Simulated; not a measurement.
# PIr2: one candidate structure, part 2 of 4

Where does PIr2 go from the start given, AlB2 type (P6/mmm, No. 191)?

DFT PBE, scalar-relativistic, plane waves, PAW.

## Step 4: Coarse relaxation (candidate A)

The input, input.yaml:

```yaml
crystal:
  lattice:
    - [4.3347871206, 0.0, 0.0]
    - [-2.1673935603, 3.7540357664, 0.0]
    - [0.0, 0.0, 2.7813217776]
  atoms:
    - { symbol: P, position: [0.0, 0.0, 0.0] }
    - { symbol: Ir, position: [0.3333333333, 0.6666666667, 0.5] }
    - { symbol: Ir, position: [0.6666666667, 0.3333333333, 0.5] }
basis:
  ecutwfc: 420
kpoints:
  mp_grid: { grid: [6, 6, 6] }
hamiltonian:
  xc: pbe
scf:
  occupations: { method: gaussian, width: 0.1 }
  lower_state_search: "off"
output:
  forces: true
  stress: true
  eigenvalues: true
relax:
  adjacent_minimum: "off"
  f_tol: 0.04
  max_steps: 70
  cell: { stress_tol: 0.4 }
```

Command:

```bash
$ dft run input.yaml --threads 1 --pin off --max-ram 2560MiB --backend cpu --events-out ev --progress --plain --runs-dir out
```

The log of the run, cut to the lines that bear on the results:

```text
Warning: RAYON_NUM_THREADS=1 ignored (pool sized by the plan → 1); use --threads N
[...]
Pseudopotentials: kind: paw
Pseudopotential: P, paw, valence charge 5, recommended cutoff 420 eV (normal), P.paw
Pseudopotential: Ir, paw, valence charge 17, recommended cutoff 420 eV (normal), Ir.paw
Functional definition: PBE
[...]
Crystal: 3 atoms, lattice volume = 45.260 Å³
[...]
  F+E_penalty+E_count = -24624.30327545 eV   max|allowed force component| = 4.934e-17 eV/Å   (the final SCF, on the basis selected at the relaxed cell)
  cell:  # Å, volume = 45.4029 Å³
    - [4.3181713475386285, 1.366530245415751e-34, 0.0]
    - [-2.1590856737693143, 3.7396460848625344, 0.0]
    - [0.0, 0.0, 2.811597472612267]
  atoms:
    - { symbol: P, position: [9.45817395103655e-36, 7.125405475530994e-37, 0.0] }
    - { symbol: Ir, position: [0.3333333333333333, 0.6666666666666666, 0.5] }
    - { symbol: Ir, position: [0.6666666666666665, 0.3333333333333333, 0.5] }
```

Wall time 4 s (1 thread of Intel Xeon 6975P-C (Granite Rapids), shared host); peak memory 0.36 GiB.

Step by step:

| step | E - E(step 1) (eV/cell) | largest force component (eV/Å) | pressure (GPa) | volume (Å³) |
| --- | --- | --- | --- | --- |
| 1 | 0.0000 | 0.0000 | 0.08 | 45.26 |
| 2 | -0.0039 | 0.0000 | -0.34 | 45.55 |
| 3 | -0.0057 | 0.0000 | 0.01 | 45.40 |
| 4 | -0.0056 | 0.0000 | 0.01 | 45.40 |

Step 1 is the start. Step 4 repeats the geometry before it on a plane-wave basis chosen anew for that cell, so its energy need not be comparable with the rows above.

|  | before | after | change |
| --- | --- | --- | --- |
| a (Å) | 4.335 | 4.318 | -0.4 % |
| b (Å) | 4.335 | 4.318 | -0.4 % |
| c (Å) | 2.781 | 2.812 | +1.1 % |
| volume (Å³/atom) | 15.09 | 15.13 | +0.3 % |
| shortest distance (Å) | 2.503 | 2.493 | -0.4 % |
| space group (0.01 Å) | P6/mmm | P6/mmm | same |

The run keeps the 24 symmetry operations of the start, so it could not have lowered the symmetry.

## Step 5: Full relaxation (candidate A)

The input, input.yaml:

```yaml
crystal:
  lattice:
    - [4.3181713475, 0.0, 0.0]
    - [-2.1590856738, 3.7396460849, 0.0]
    - [0.0, 0.0, 2.8115974726]
  atoms:
    - { symbol: P, position: [0.0, 0.0, 0.0] }
    - { symbol: Ir, position: [0.3333333333, 0.6666666667, 0.5] }
    - { symbol: Ir, position: [0.6666666667, 0.3333333333, 0.5] }
basis:
  ecutwfc: 420
kpoints:
  mp_grid: { grid: [12, 12, 16] }
hamiltonian:
  xc: pbe
scf:
  occupations: { method: gaussian, width: 0.1 }
output:
  forces: true
  stress: true
  eigenvalues: true
relax:
  adjacent_minimum: "off"
  f_tol: 0.01
  max_steps: 80
  cell: { stress_tol: 0.05 }
```

Command:

```bash
$ dft run input.yaml --threads 1 --pin off --max-ram 2560MiB --backend cpu --events-out ev --progress --plain --runs-dir out
```

The log of the run:

```text
Warning: RAYON_NUM_THREADS=1 ignored (pool sized by the plan → 1); use --threads N
Engine: dft, x86_64-unknown-linux-gnu
Pseudopotentials: kind: paw
Pseudopotential: P, paw, valence charge 5, recommended cutoff 420 eV (normal), P.paw
Pseudopotential: Ir, paw, valence charge 17, recommended cutoff 420 eV (normal), Ir.paw
Functional definition: PBE
  parameter kappa = 0.804
  parameter beta = 0.06672455060314922
  exchange = pbe_x(kappa = kappa, mu = beta*pi^2/3)
  correlation = pbe_c(beta = beta)
Crystal: 3 atoms, lattice volume = 45.403 Å³
Basis set: ecut = 420 eV, 915 PW (Γ), exchange–correlation on 60×60×40 points (8 copies of the dense FFT grid, shifted against one another)
Bands: 24, of which v1, the nominal top of the filled ones, is band 20 counted from 1 (19 counted from 0)
Symmetry: 24 space group operations
Space group: P6/mmm (ITA 191), of the structure as read, at distance tolerance 3.6e-5 Å
k-points: 171 of 2304
Non-local potential: P, projectors of the file, l = 0: 2, l = 1: 2, l = 2: 2
Non-local potential: Ir, projectors of the file, l = 0: 3, l = 1: 2, l = 2: 2, l = 3: 1
PAW form: soft (Blöchl's): semilocal exchange-correlation on the pseudo side does not see the compensation charge
PAW one-centre angular grid: P, 110 points (default); XC on 64 Gauss nodes
PAW one-centre angular grid: Ir, 590 points (default); XC on 64 Gauss nodes
Initial density: superposition of atomic densities (neutral atoms: chi_scale 0, normalization atom), corrected by the library's trained network
Initial wavefunctions: pseudopotential atomic-orbital guess
Functional: x = pbe(κ = 0.804, μ = 0.2195149727645171), c = pbe(β = 0.06672455060314922)
SCF iter   1: F=—  HF=-24624.393535 eV  |F-HF|=—  |Δ(HF+E_count)|=         —  Δρ=9.26e-3  dr2=4.26e-2  ethr=1.77e-3  ⟨swp⟩=5.1  Hψ=17207  notcnv=0
preconditioner: auto → none  [metal: Δε(μ)=0.008 eV  Ē_g=6.695 eV  σ=0.100 eV  W_gap=0.05  n_scr=8 (ndim 8)  ℏωp=26.4 eV  f_vac=0.000  D(μ)=2.24/eV (n_scr^D=26)  sad-step TF]
SCF iter   2: F=—  HF=-24624.390687 eV  |F-HF|=—  |Δ(HF+E_count)|=   2.85e-3  Δρ=5.60e-3  dr2=2.11e-2  ethr=1.09e-4  ⟨swp⟩=1.0  Hψ=5472  notcnv=0
SCF iter   3: F=—  HF=-24624.387377 eV  |F-HF|=—  |Δ(HF+E_count)|=   3.31e-3  Δρ=6.01e-4  dr2=6.61e-5  ethr=5.41e-5  ⟨swp⟩=2.4  Hψ=5746  notcnv=0
SCF iter   4: F=—  HF=-24624.387363 eV  |F-HF|=—  |Δ(HF+E_count)|=   1.39e-5  Δρ=8.73e-5  dr2=3.08e-6  ethr=1.70e-7  ⟨swp⟩=2.1  Hψ=5915  notcnv=0
SCF iter   5: F=—  HF=-24624.387363 eV  |F-HF|=—  |Δ(HF+E_count)|=   1.28e-8  Δρ=2.14e-5  dr2=1.47e-7  ethr=7.90e-9  ⟨swp⟩=2.0  Hψ=5971  notcnv=0
SCF iter   6: F=-24624.387363 eV  HF=-24624.387363 eV  |F-HF|=2.66e-9  |Δ(HF+E_count)|=   3.73e-9  Δρ=4.41e-6  dr2=2.81e-9  ethr=2.56e-10  ⟨swp⟩=5.6  Hψ=16095  notcnv=0
SCF 1 converged in 6 iterations: F = -24624.387363 eV  dr2 = 2.81e-9
relax step   1: F+E_penalty+E_count = -24624.38736293 eV  Δ(F+E_penalty+E_count) = +0.000e0 eV  max|allowed force component| = 9.252e-17 eV/Å  Δτ_max = 0.0000 Å  P = +0.687 GPa  Ω = 45.403 Å³  (6 SCF iters, dr2 threshold 1.00e-7 eV, accepted)
Crystal: 3 atoms, lattice volume = 45.310 Å³
Initial density: handed on by an earlier stage of this run
Initial wavefunctions: those handed on with the density
iter 1 solved again at ethr=5.25e-6 eV; its pass at ethr=3.10e-3 eV (dr2=2.05e-3 eV) is discarded
SCF iter   1: F=—  HF=-24624.393449 eV  |F-HF|=—  |Δ(HF+E_count)|=         —  Δρ=2.33e-3  dr2=2.41e-3  ethr=5.25e-6  ⟨swp⟩=2.3  Hψ=22344  notcnv=0
preconditioner: auto → none  [metal: Δε(μ)=0.012 eV  Ē_g=6.681 eV  σ=0.100 eV  W_gap=0.07  n_scr=8 (ndim 8)  ℏωp=26.5 eV  f_vac=0.000  D(μ)=2.00/eV (n_scr^D=20)]
SCF iter   2: F=—  HF=-24624.392660 eV  |F-HF|=—  |Δ(HF+E_count)|=   7.89e-4  Δρ=7.50e-4  dr2=1.68e-4  ethr=5.25e-6  ⟨swp⟩=2.4  Hψ=6562  notcnv=0
SCF iter   3: F=—  HF=-24624.392629 eV  |F-HF|=—  |Δ(HF+E_count)|=   3.10e-5  Δρ=2.25e-4  dr2=7.93e-6  ethr=4.30e-7  ⟨swp⟩=2.3  Hψ=5891  notcnv=0
iter 4 did not close the SCF: its close was put off for the readings that it lacked (scf_convergence_deferred on its scf_iter line)
SCF iter   4: F=-24624.392632 eV  HF=-24624.392632 eV  |F-HF|=1.12e-8  |Δ(HF+E_count)|=   2.52e-6  Δρ=3.79e-5  dr2=2.31e-7  ethr=2.03e-8  ⟨swp⟩=2.4  Hψ=6606  notcnv=0
iter 5 did not close the SCF: its close was put off for the readings that it lacked (scf_convergence_deferred on its scf_iter line)
SCF iter   5: F=-24624.392632 eV  HF=-24624.392632 eV  |F-HF|=3.09e-10  |Δ(HF+E_count)|=   6.99e-8  Δρ=5.85e-6  dr2=6.23e-9  ethr=5.92e-10  ⟨swp⟩=2.6  Hψ=7026  notcnv=0
SCF iter   6: F=-24624.392632 eV  HF=-24624.392632 eV  |F-HF|=1.46e-11  |Δ(HF+E_count)|=   1.30e-9  Δρ=8.88e-7  dr2=1.10e-10  ethr=1.60e-11  ⟨swp⟩=1.2  Hψ=11500  notcnv=0
SCF 2 converged in 6 iterations: F = -24624.392632 eV  dr2 = 1.10e-10
relax step   2: F+E_penalty+E_count = -24624.39263173 eV  Δ(F+E_penalty+E_count) = -5.269e-3 eV  max|allowed force component| = 1.295e-16 eV/Å  Δτ_max = 0.0000 Å  P = -0.086 GPa  Ω = 45.310 Å³  energy of the carried Pulay correction = -5.385e-5 eV  (6 SCF iters, dr2 threshold 3.00e-7 eV, accepted)
Crystal: 3 atoms, lattice volume = 45.422 Å³
iter 1 solved again at ethr=1.04e-6 eV; its pass at ethr=3.10e-3 eV (dr2=4.04e-4 eV) is discarded
SCF iter   1: F=—  HF=-24624.395859 eV  |F-HF|=—  |Δ(HF+E_count)|=         —  Δρ=9.64e-4  dr2=4.23e-4  ethr=1.04e-6  ⟨swp⟩=2.1  Hψ=23515  notcnv=0
preconditioner: auto → none  [metal: Δε(μ)=0.003 eV  Ē_g=6.678 eV  σ=0.100 eV  W_gap=0.01  n_scr=8 (ndim 8)  ℏωp=26.4 eV  f_vac=0.000  D(μ)=2.11/eV (n_scr^D=26)]
SCF iter   2: F=—  HF=-24624.395712 eV  |F-HF|=—  |Δ(HF+E_count)|=   1.46e-4  Δρ=3.02e-4  dr2=2.81e-5  ethr=1.04e-6  ⟨swp⟩=2.7  Hψ=6644  notcnv=0
SCF iter   3: F=—  HF=-24624.395701 eV  |F-HF|=—  |Δ(HF+E_count)|=   1.11e-5  Δρ=9.03e-5  dr2=1.24e-6  ethr=7.21e-8  ⟨swp⟩=2.4  Hψ=5984  notcnv=0
iter 4 did not close the SCF: its close was put off for the readings that it lacked (scf_convergence_deferred on its scf_iter line)
SCF iter   4: F=-24624.395702 eV  HF=-24624.395702 eV  |F-HF|=8.71e-9  |Δ(HF+E_count)|=   4.04e-7  Δρ=1.37e-5  dr2=2.51e-8  ethr=3.17e-9  ⟨swp⟩=2.2  Hψ=6416  notcnv=0
iter 5 did not close the SCF: its close was put off for the readings that it lacked (scf_convergence_deferred on its scf_iter line)
SCF iter   5: F=-24624.395702 eV  HF=-24624.395702 eV  |F-HF|=1.46e-10  |Δ(HF+E_count)|=   1.35e-8  Δρ=2.34e-6  dr2=1.03e-9  ethr=6.43e-11  ⟨swp⟩=2.7  Hψ=7180  notcnv=0
SCF iter   6: F=-24624.395702 eV  HF=-24624.395702 eV  |F-HF|=3.64e-12  |Δ(HF+E_count)|=  1.71e-10  Δρ=3.47e-7  dr2=2.01e-11  ethr=2.64e-12  ⟨swp⟩=1.0  Hψ=12025  notcnv=0
SCF 3 converged in 6 iterations: F = -24624.395702 eV  dr2 = 2.01e-11
relax step   3: F+E_penalty+E_count = -24624.39570171 eV  Δ(F+E_penalty+E_count) = -3.070e-3 eV  max|allowed force component| = 1.665e-16 eV/Å  Δτ_max = 0.0000 Å  P = -0.196 GPa  Ω = 45.422 Å³  energy of the carried Pulay correction = -6.155e-5 eV  (6 SCF iters, dr2 threshold 3.00e-7 eV, accepted)
Crystal: 3 atoms, lattice volume = 45.374 Å³
iter 1 solved again at ethr=2.69e-9 eV; its pass at ethr=3.10e-3 eV (dr2=1.05e-6 eV) is discarded
SCF iter   1: F=—  HF=-24624.395764 eV  |F-HF|=—  |Δ(HF+E_count)|=         —  Δρ=7.36e-5  dr2=2.54e-6  ethr=2.69e-9  ⟨swp⟩=3.0  Hψ=22560  notcnv=0
preconditioner: auto → none  [metal: Δε(μ)=0.001 eV  Ē_g=6.687 eV  σ=0.100 eV  W_gap=0.01  n_scr=8 (ndim 8)  ℏωp=26.4 eV  f_vac=0.000  D(μ)=2.11/eV (n_scr^D=26)]
iter 2 did not close the SCF: its close was put off for the readings that it lacked (scf_convergence_deferred on its scf_iter line)
SCF iter   2: F=-24624.395756 eV  HF=-24624.395756 eV  |F-HF|=8.65e-8  |Δ(HF+E_count)|=   7.76e-6  Δρ=2.18e-5  dr2=1.67e-7  ethr=2.69e-9  ⟨swp⟩=2.0  Hψ=6550  notcnv=0
iter 3 did not close the SCF: its close was put off for the readings that it lacked (scf_convergence_deferred on its scf_iter line)
SCF iter   3: F=-24624.395756 eV  HF=-24624.395756 eV  |F-HF|=9.82e-11  |Δ(HF+E_count)|=   1.26e-8  Δρ=6.57e-6  dr2=7.89e-9  ethr=4.27e-10  ⟨swp⟩=2.5  Hψ=5939  notcnv=0
iter 4 did not close the SCF: its close was put off for the readings that it lacked (scf_convergence_deferred on its scf_iter line)
SCF iter   4: F=-24624.395756 eV  HF=-24624.395756 eV  |F-HF|=6.91e-11  |Δ(HF+E_count)|=   3.02e-9  Δρ=1.00e-6  dr2=1.20e-10  ethr=2.02e-11  ⟨swp⟩=2.5  Hψ=5962  notcnv=0
iter 5 did not close the SCF: its close was put off for the readings that it lacked (scf_convergence_deferred on its scf_iter line)
SCF iter   5: F=-24624.395756 eV  HF=-24624.395756 eV  |F-HF|=3.64e-12  |Δ(HF+E_count)|=  8.37e-11  Δρ=1.55e-7  dr2=5.32e-12  ethr=1.00e-12  ⟨swp⟩=1.1  Hψ=4295  notcnv=0
SCF iter   6: F=-24624.395756 eV  HF=-24624.395756 eV  |F-HF|=0.00e0  |Δ(HF+E_count)|=  1.09e-11  Δρ=2.72e-8  dr2=9.64e-14  ethr=1.00e-12  ⟨swp⟩=1.0  Hψ=8892  notcnv=0
SCF 4 converged in 6 iterations: F = -24624.395756 eV  dr2 = 9.64e-14
relax step   4: F+E_penalty+E_count = -24624.39575597 eV  Δ(F+E_penalty+E_count) = -5.426e-5 eV  max|allowed force component| = 1.419e-16 eV/Å  Δτ_max = 0.0000 Å  P = +0.014 GPa  Ω = 45.374 Å³  energy of the carried Pulay correction = -4.511e-5 eV  (6 SCF iters, dr2 threshold 2.22e-7 eV, accepted)
Initial wavefunctions: pseudopotential atomic-orbital guess (no wavefunctions were taken with the density)
iter 1 solved again at ethr=1.23e-7 eV; its pass at ethr=3.10e-3 eV (dr2=4.80e-5 eV) is discarded
SCF iter   1: F=—  HF=-24624.395793 eV  |F-HF|=—  |Δ(HF+E_count)|=         —  Δρ=9.29e-5  dr2=1.21e-7  ethr=1.23e-7  ⟨swp⟩=3.0  Hψ=27184  notcnv=0
preconditioner: auto → none  [metal: Δε(μ)=0.002 eV  Ē_g=6.687 eV  σ=0.100 eV  W_gap=0.01  n_scr=8 (ndim 8)  ℏωp=26.4 eV  f_vac=0.000  D(μ)=2.11/eV (n_scr^D=26)]
SCF iter   2: F=—  HF=-24624.395792 eV  |F-HF|=—  |Δ(HF+E_count)|=   9.29e-7  Δρ=4.61e-5  dr2=2.70e-8  ethr=3.11e-10  ⟨swp⟩=2.4  Hψ=6463  notcnv=0
SCF iter   3: F=—  HF=-24624.395794 eV  |F-HF|=—  |Δ(HF+E_count)|=   2.17e-6  Δρ=2.72e-6  dr2=4.46e-10  ethr=6.92e-11  ⟨swp⟩=1.2  Hψ=4475  notcnv=0
iter 4 did not close the SCF: its close was put off for the readings that it lacked (scf_convergence_deferred on its scf_iter line)
SCF iter   4: F=-24624.395794 eV  HF=-24624.395794 eV  |F-HF|=1.13e-10  |Δ(HF+E_count)|=   6.70e-9  Δρ=3.76e-7  dr2=6.99e-12  ethr=1.14e-12  ⟨swp⟩=2.6  Hψ=6897  notcnv=0
iter 5 did not close the SCF: its close was put off for the readings that it lacked (scf_convergence_deferred on its scf_iter line)
SCF iter   5: F=-24624.395794 eV  HF=-24624.395794 eV  |F-HF|=1.82e-11  |Δ(HF+E_count)|=  1.27e-10  Δρ=3.88e-8  dr2=3.13e-13  ethr=1.00e-12  ⟨swp⟩=1.0  Hψ=4104  notcnv=0
iter 6 did not close the SCF: its close was put off for the readings that it lacked (scf_convergence_deferred on its scf_iter line)
SCF iter   6: F=-24624.395794 eV  HF=-24624.395794 eV  |F-HF|=7.28e-12  |Δ(HF+E_count)|=  2.18e-11  Δρ=6.94e-9  dr2=9.23e-15  ethr=1.00e-12  ⟨swp⟩=1.0  Hψ=4104  notcnv=0
iter 7 did not close the SCF: its close was put off for the readings that it lacked (scf_convergence_deferred on its scf_iter line)
SCF iter   7: F=-24624.395794 eV  HF=-24624.395794 eV  |F-HF|=0.00e0  |Δ(HF+E_count)|=  7.28e-12  Δρ=2.22e-9  dr2=3.45e-16  ethr=1.00e-12  ⟨swp⟩=1.0  Hψ=4104  notcnv=0
SCF iter   8: F=-24624.395794 eV  HF=-24624.395794 eV  |F-HF|=1.46e-11  |Δ(HF+E_count)|=  7.28e-12  Δρ=2.83e-10  dr2=8.26e-18  ethr=1.00e-12  ⟨swp⟩=2.0  Hψ=9749  notcnv=0
SCF 5 converged in 8 iterations: F = -24624.395794 eV  dr2 = 8.26e-18
relax step   5: F+E_penalty+E_count = -24624.39579402 eV  Δ(F+E_penalty+E_count) = -3.805e-5 eV  max|allowed force component| = 2.220e-16 eV/Å  Δτ_max = 0.0000 Å  P = +0.013 GPa  Ω = 45.374 Å³  stress off target by 1.54e-2 GPa  SCF on the basis re-selected at this cell (its energy is not comparable with the rows above)  (8 SCF iters)
basis re-selected at this cell: Δ(F+E_penalty+E_count) = -3.805e-5 eV, ΔP = -0.001 GPa vs the last step (what re-selecting the basis moved, of the pressure what is left beyond the Pulay correction that the steps carried, after the strain that the cell walked since its last selection, with what the two solves' SCF thresholds leave and, on support functions, any second-order correction that the steps lacked; it is no measure of the basis error at this ecutwfc). This SCF's stress stands 1.54e-2 GPa from its target on what of the cell is left free (relax.cell.stress_tol is 5.00e-2 GPa) and its largest allowed force component is 2.22e-16 eV/Å (relax.f_tol is 1.00e-2 eV/Å): within both
SCF converged after 8 iterations
Free energy (F): -24624.395794 eV
Harris-Foulkes:  -24624.395794 eV  (|F-HF|=1.46e-11)
Internal energy: -24624.385232 eV  (E = F + TS)
E sigma→0 (E₀):  -24624.390513 eV
Entropy (-TS):   -0.010562 eV (-3.521 meV/atom)
Fermi energy:    19.355907 eV
--- Per-component energies (eV) ---
  E_band       = -304.348432
  E_kinetic    = 1314.772083
  E_local      = -3120.997265  (includes V_loc(G=0)·N_el)
  E_nonlocal   = 181.181748
  E_hartree    = 1226.050497
  E_xc         = -595.804145
  E_vxc        = -658.916263  (∫ρ·V_xc dr)
  E_paw        = -19016.839176  (= ΣΔE_a)
  E_vpaw       = -472.489859  (= ΣTr[D̂ρ^β])
  E_aug_tail   = 0.000128  (compensation charges beyond the density's cutoff)
  E_ewald      = -4612.749103
  E_smearing   = -0.010562  (= −TS)
  E_closure    = 0.000000  (closes the sum)
  Σ components = -24624.395794   (vs F -24624.395794, Δ=0.00e0)
--- Forces (eV/Å), atoms counted from 1 ---
  atom   1  P      0.00000000    -0.00000000     0.00000000
  atom   2  Ir    -0.00000000    -0.00000000     0.00000000
  atom   3  Ir     0.00000000     0.00000000     0.00000000
  max |Σ_I F_I| component: 5.55e-17 eV/Å
--- Stress (GPa, compression-positive) ---
        0.011475       0.000000       0.000000
        0.000000       0.011475       0.000000
        0.000000       0.000000       0.015377
  P = ⅓ Tr σ = 0.0128 GPa (0.128 kbar)
--- Band table (eV; the first three rows and the last of 171) ---
  k-point 0: bands = ["-73.0488", "-72.9524", "-30.3302", "-30.3302", "-29.7174", "-29.7174", "-29.5897", "-29.4579", "5.6859", "13.2593", "13.2593", "13.6564", "15.3646", "15.7531", "15.7531", "16.5124", "17.3547", "17.3547", "19.3559", "19.3559", "21.8156", "21.8156", "22.3078", "22.5955"]
  k-point 1: bands = ["-73.0482", "-72.9519", "-30.3289", "-30.3289", "-29.7164", "-29.7164", "-29.6026", "-29.4698", "5.7630", "13.3027", "13.3027", "13.7589", "15.5202", "15.7357", "15.7357", "16.5155", "17.1954", "17.1954", "19.2146", "19.2146", "21.8362", "21.8678", "21.8678", "22.8518"]
  k-point 2: bands = ["-73.0464", "-72.9502", "-30.3252", "-30.3252", "-29.7135", "-29.7135", "-29.6394", "-29.5036", "5.9921", "13.4317", "13.4317", "14.0201", "15.6579", "15.6579", "15.9803", "16.5380", "16.8385", "16.8385", "18.8459", "18.8459", "20.8379", "21.9780", "21.9780", "23.5234"]
  k-point 170: bands = ["-72.9853", "-72.9853", "-30.3655", "-29.9961", "-29.9961", "-29.8441", "-29.8441", "-29.6169", "9.1819", "12.0550", "13.6178", "13.6178", "14.9115", "14.9115", "15.9998", "16.2382", "18.3072", "18.3098", "18.3098", "20.4752", "20.4752", "20.7920", "22.7501", "22.7501"]
--- Relaxed structure (4 steps of the walk, 4 accepted, 1 SCFs on fresh bases) ---
  F+E_penalty+E_count = -24624.39579402 eV   max|allowed force component| = 2.220e-16 eV/Å   (the final SCF, on the basis selected at the relaxed cell)
  cell:  # Å, volume = 45.3740 Å³
    - [4.342132500976856, 2.9027765832747465e-11, 0.0]
    - [-2.171066250513567, 3.7603970524295023, 0.0]
    - [0.0, 0.0, 2.7788806866707327]
  atoms:
    - { symbol: P, position: [7.805103437092583e-35, -6.0249921291260285e-46, 0.0] }
    - { symbol: Ir, position: [0.33333333333333337, 0.6666666666666666, 0.5] }
    - { symbol: Ir, position: [0.6666666666666667, 0.3333333333333333, 0.5] }
```

Run time: 23 s. Hardware: 1 thread of Intel Xeon 6975P-C (Granite Rapids), shared host; peak memory 0.48 GiB.

The steps of the relaxation:

| step | E - E(step 1) (eV/cell) | largest force component (eV/Å) | pressure (GPa) | volume (Å³) |
| --- | --- | --- | --- | --- |
| 1 | 0.0000 | 0.0000 | 0.69 | 45.40 |
| 2 | -0.0053 | 0.0000 | -0.09 | 45.31 |
| 3 | -0.0083 | 0.0000 | -0.20 | 45.42 |
| 4 | -0.0084 | 0.0000 | 0.01 | 45.37 |
| 5 | -0.0084 | 0.0000 | 0.01 | 45.37 |

Step 1 is the start. Step 5 repeats the geometry before it on a plane-wave basis chosen anew for that cell, so its energy need not be comparable with the rows above.

|  | before | after | change |
| --- | --- | --- | --- |
| a (Å) | 4.318 | 4.342 | +0.6 % |
| b (Å) | 4.318 | 4.342 | +0.6 % |
| c (Å) | 2.812 | 2.779 | -1.2 % |
| volume (Å³/atom) | 15.13 | 15.12 | -0.1 % |
| shortest distance (Å) | 2.493 | 2.507 | +0.6 % |
| space group (0.01 Å) | P6/mmm | P6/mmm | same |

Forces and stress were held to the start's 24 operations: a distortion of lower symmetry was not tested.

## Step 6: Stability test: the unmoved cell on a coarse mesh (candidate A)

The input, input.yaml:

```yaml
crystal:
  lattice:
    - [4.342132501, 0.0, 0.0]
    - [-2.1710662505, 3.7603970524, 0.0]
    - [0.0, 0.0, 5.5577613733]
  atoms:
    - { symbol: P, position: [0.0, 1.0, 0.0] }
    - { symbol: P, position: [0.0, 1.0, 0.5] }
    - { symbol: Ir, position: [0.3333333333, 0.6666666667, 0.25] }
    - { symbol: Ir, position: [0.3333333333, 0.6666666667, 0.75] }
    - { symbol: Ir, position: [0.6666666667, 0.3333333333, 0.25] }
    - { symbol: Ir, position: [0.6666666667, 0.3333333333, 0.75] }
basis:
  ecutwfc: 420
kpoints:
  mp_grid: { grid: [6, 6, 4] }
hamiltonian:
  xc: pbe
scf:
  occupations: { method: gaussian, width: 0.1 }
output:
  forces: true
  stress: true
  eigenvalues: true
```

Command:

```bash
$ dft run input.yaml --threads 1 --pin off --max-ram 2560MiB --backend cpu --events-out ev --progress --plain --runs-dir out
```

The log of the run, cut to the lines that bear on the results:

```text
[...]
SCF converged after 6 iterations
Free energy (F): -49248.674313 eV
[...]
E sigma→0 (E₀):  -49248.657895 eV
Entropy (-TS):   -0.032836 eV (-5.473 meV/atom)
Fermi energy:    19.419558 eV
[...]
--- Forces (eV/Å), atoms counted from 1 ---
  atom   1  P     -0.00000000     0.00000000     0.00000000
  atom   2  P     -0.00000000    -0.00000000     0.00000000
  atom   3  Ir    -0.00000000     0.00000000     0.00000000
  atom   4  Ir    -0.00000000     0.00000000     0.00000000
  atom   5  Ir     0.00000000    -0.00000000    -0.00000000
  atom   6  Ir     0.00000000    -0.00000000    -0.00000000
[...]
--- Stress (GPa, compression-positive) ---
       -0.150971      -0.000000       0.000000
        0.000000      -0.150971       0.000000
        0.000000      -0.000000       0.380948
  P = ⅓ Tr σ = 0.0263 GPa (0.263 kbar)
--- Band table (eV; the first three rows and the last of 21) ---
[...]
```

Wall time 2.1 s (1 thread of Intel Xeon 6975P-C (Granite Rapids), shared host); peak memory 0.41 GiB.

The cell is 2 times the relaxed one, so that distortions of longer period can show.

[end of part 2 of 4]
